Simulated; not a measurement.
**KCdF3 (Pm-3m): single point in Python**

What energy and properties does KCdF3 (Pm-3m) have at the given structure? Wanted for KCdF3 (Pm-3m): a single point.

Computed with an electronic-structure code, driven from Python. Level of theory: DFT PBEsol, plane waves, PAW.

**1. The structure**

The structure is cubic, space group Pm-3m (No. 221). Conventional cell: a = 4.382 Å, b = 4.382 Å, c = 4.382 Å, α = 90.00°, β = 90.00°, γ = 90.00°. K (site symmetry m-3m) is surrounded by 12 F at 3.10 Å. Cd (site symmetry m-3m) is surrounded by 6 F at 2.19 Å. Around F (site symmetry 4/mmm) lie 2 Cd at 2.19 Å and 4 K at 3.10 Å.

The script holds or builds the structure itself.

**2. The script**

run_scf.py reads:

```python
"""Self-consistent field of KCdF3 at the given structure."""

from dataclasses import dataclass
import json

import dft as az
import numpy as np
from pymatgen.core import Structure


@dataclass(frozen=True)
class RunConfig:
    cutoff: int = 420
    kmesh: tuple[int, ...] = (4, 4, 4)
    occupations: str = "fixed"
    functional: str = "PBEsol"


cfg = RunConfig()

structure = (
    az.Lattice.of([4.38208902, 0.0, 0.0], [0.0, 4.38208902, 0.0], [0.0, 0.0, 4.38208902])
    .atom("K", [0.0, 0.0, 0.0])
    .atom("Cd", [0.5, 0.5, 0.5])
    .atom("F", [0.0, 0.5, 0.5])
    .atom("F", [0.5, 0.0, 0.5])
    .atom("F", [0.5, 0.5, 0.0])
)

# settings of the run
model = (
    structure.calculation()
    .basis(cfg.cutoff)
    .kpoints(*cfg.kmesh, center="gamma")
    .occupations(cfg.occupations)
    .functional(cfg.functional)
    .pseudopotentials("paw")
)
planned = model.session().plan(threads=1)
facts = planned.describe()
print("plan:", facts["n_bands"], "bands,", len(facts["kpoints_frac"]), "k-points, plane waves", facts["n_pw_range"], "grid", facts["fft_dense"])
done = planned.execute()
report = done.report

for key in ("converged", "n_iterations", "n_electrons", "n_kpoints", "n_pw", "n_symmetry_ops", "free_energy_ev", "fermi_energy_ev"):
    print(f"{key:18s} {report[key]}")

keep = ["free_energy_ev", "energy_sigma0_ev", "fermi_energy_ev", "n_iterations", "converged", "magnetization_mub", "n_kpoints"]
with open("kcdf3.json", "w") as handle:
    json.dump({key: report[key] for key in keep}, handle, indent=1)

print("doubts on the final state:", report["published_state_doubts"] or "none")
print("warnings:", sorted({n["data"]["kind"] for n in done.notices if n["data"].get("severity") in ("warning", "doubt")}) or "none")

final = Structure(done.lattice.cell_ang, [s.symbol for s in done.lattice.sites], [s.position_frac for s in done.lattice.sites])
distances = np.array([n.nn_distance for shell in final.get_all_neighbors(6.0) for n in shell])
values, counts = np.unique(distances.round(2), return_counts=True)
print("distance (A)  neighbours per atom")
for value, count in list(zip(values, counts))[:14]:
    print(f"{value:10.2f} {count / len(final):10.2f}")
```

**3. Launch**

Run with:

```
$ python run_scf.py
```

The program printed:

```text
plan: 30 bands, 10 k-points, plane waves [1628, 1671] grid [30, 30, 30]
converged          True
n_iterations       6
n_electrons        50.0
n_kpoints          10
n_pw               1647
n_symmetry_ops     48
free_energy_ev     -12105.039527957546
fermi_energy_ev    3.985493560380935
doubts on the final state: none
warnings: none
distance (A)  neighbours per atom
      2.19       2.40
      3.10       9.60
      3.80       3.20
      4.38       6.00
      4.90       9.60
      5.37      19.20
```

Run time: 1.2 s. Hardware: 1 thread of Intel Xeon 6975P-C (Granite Rapids), shared host; peak memory 0.41 GiB.

It wrote kcdf3.json:

```json
{
 "free_energy_ev": -12105.039527957546,
 "energy_sigma0_ev": -12105.039527957546,
 "fermi_energy_ev": 3.985493560380935,
 "n_iterations": 6,
 "converged": true,
 "magnetization_mub": 0.0,
 "n_kpoints": 10
}
```

Lines on the test bed's own set-up are left out of the output.

**4. The run's own record**

From the engine's report, whether the script printed it or not:

```csv
item,value
SCF cycles in all,6
k-points solved,10
plane waves,1647
bands,30
valence electrons,50
free energy (eV),-12105.03953
Fermi level (eV),3.985
"lowest empty less highest filled level on the mesh, by band count (eV)",2.964
```

**5. The same input on the command line**

The engine's input of that run, saved to a file, gives the whole log.

input.yaml reads:

```yaml
crystal:
  lattice:
    - [4.38208902, 0.0, 0.0]
    - [0.0, 4.38208902, 0.0]
    - [0.0, 0.0, 4.38208902]
  atoms:
    - { symbol: K, position: [0.0, 0.0, 0.0] }
    - { symbol: Cd, position: [0.5, 0.5, 0.5] }
    - { symbol: F, position: [0.0, 0.5, 0.5] }
    - { symbol: F, position: [0.5, 0.0, 0.5] }
    - { symbol: F, position: [0.5, 0.5, 0.0] }
basis:
  ecutwfc: 420.0
kpoints:
  mp_grid: { grid: [4, 4, 4], shift: [0.0, 0.0, 0.0] }
hamiltonian:
  xc: pbesol
  pseudopotentials: { kind: paw }
scf:
  occupations: { method: fixed }
```

Run with:

```
$ dft run input.yaml --threads 1 --pin off --max-ram 3072MiB --backend cpu --events-out ev --progress --plain --runs-dir out
```

The program printed, shortened:

```text
Warning: RAYON_NUM_THREADS=1 ignored (pool sized by the plan → 1); use --threads N
[...]
Pseudopotentials: kind: paw
Pseudopotential: K, paw, valence charge 9, recommended cutoff 420 eV (normal), K.paw
Pseudopotential: Cd, paw, valence charge 20, recommended cutoff 420 eV (normal), Cd.paw
Pseudopotential: F, paw, valence charge 7, recommended cutoff 420 eV (normal), F.paw
Functional definition: PBEsol
[...]
Crystal: 5 atoms, lattice volume = 84.148 Å³
Basis set: ecut = 420 eV, 1647 PW (Γ)
Bands: 30, of which v1, the nominal top of the filled ones, is band 25 counted from 1 (24 counted from 0)
Symmetry: 48 space group operations
Space group: Pm-3m (ITA 221), of the structure as read, at distance tolerance 4.4e-5 Å
k-points: 10 of 64
[...]
SCF iter   1: F=—  HF=-12105.063876 eV  |F-HF|=—  |Δ(HF+E_count)|=         —  Δρ=1.27e-2  dr2=8.71e-2  ethr=1.77e-3  ⟨swp⟩=4.6  Hψ=1051  notcnv=0  defer=23
[...]
SCF iter   6: F=-12105.039528 eV  HF=-12105.039528 eV  |F-HF|=9.61e-8  |Δ(HF+E_count)|=   2.85e-6  Δρ=9.52e-6  dr2=5.04e-8  ethr=2.00e-10  ⟨swp⟩=1.5  Hψ=790  notcnv=0
[...]
SCF converged after 6 iterations
Free energy (F): -12105.039528 eV
[...]
E sigma→0 (E₀):  -12105.039528 eV
Fermi energy:    3.985494 eV
[...]
```

Wall time 0.72 s (1 thread of Intel Xeon 6975P-C (Granite Rapids), shared host); peak memory 0.34 GiB.

Script and command line differ by 0.000 meV in the energy.

**6. Results**

```
       quantity                                value
    free energy  -12105.0395 eV (-2421.0079 eV/atom)
gap on the mesh                              2.96 eV
```

In words: On the mesh the gap is 2.96 eV; the true edges may lie between its points. Gaps at this rung are as a rule too small against experiment. With fixed filling the reported Fermi level is the top filled level among the k-points of the SCF. The zero of the levels is a convention of the potentials, so an absolute Fermi energy is no work function. This cell is a computed structure, which may not be the phase found in nature.
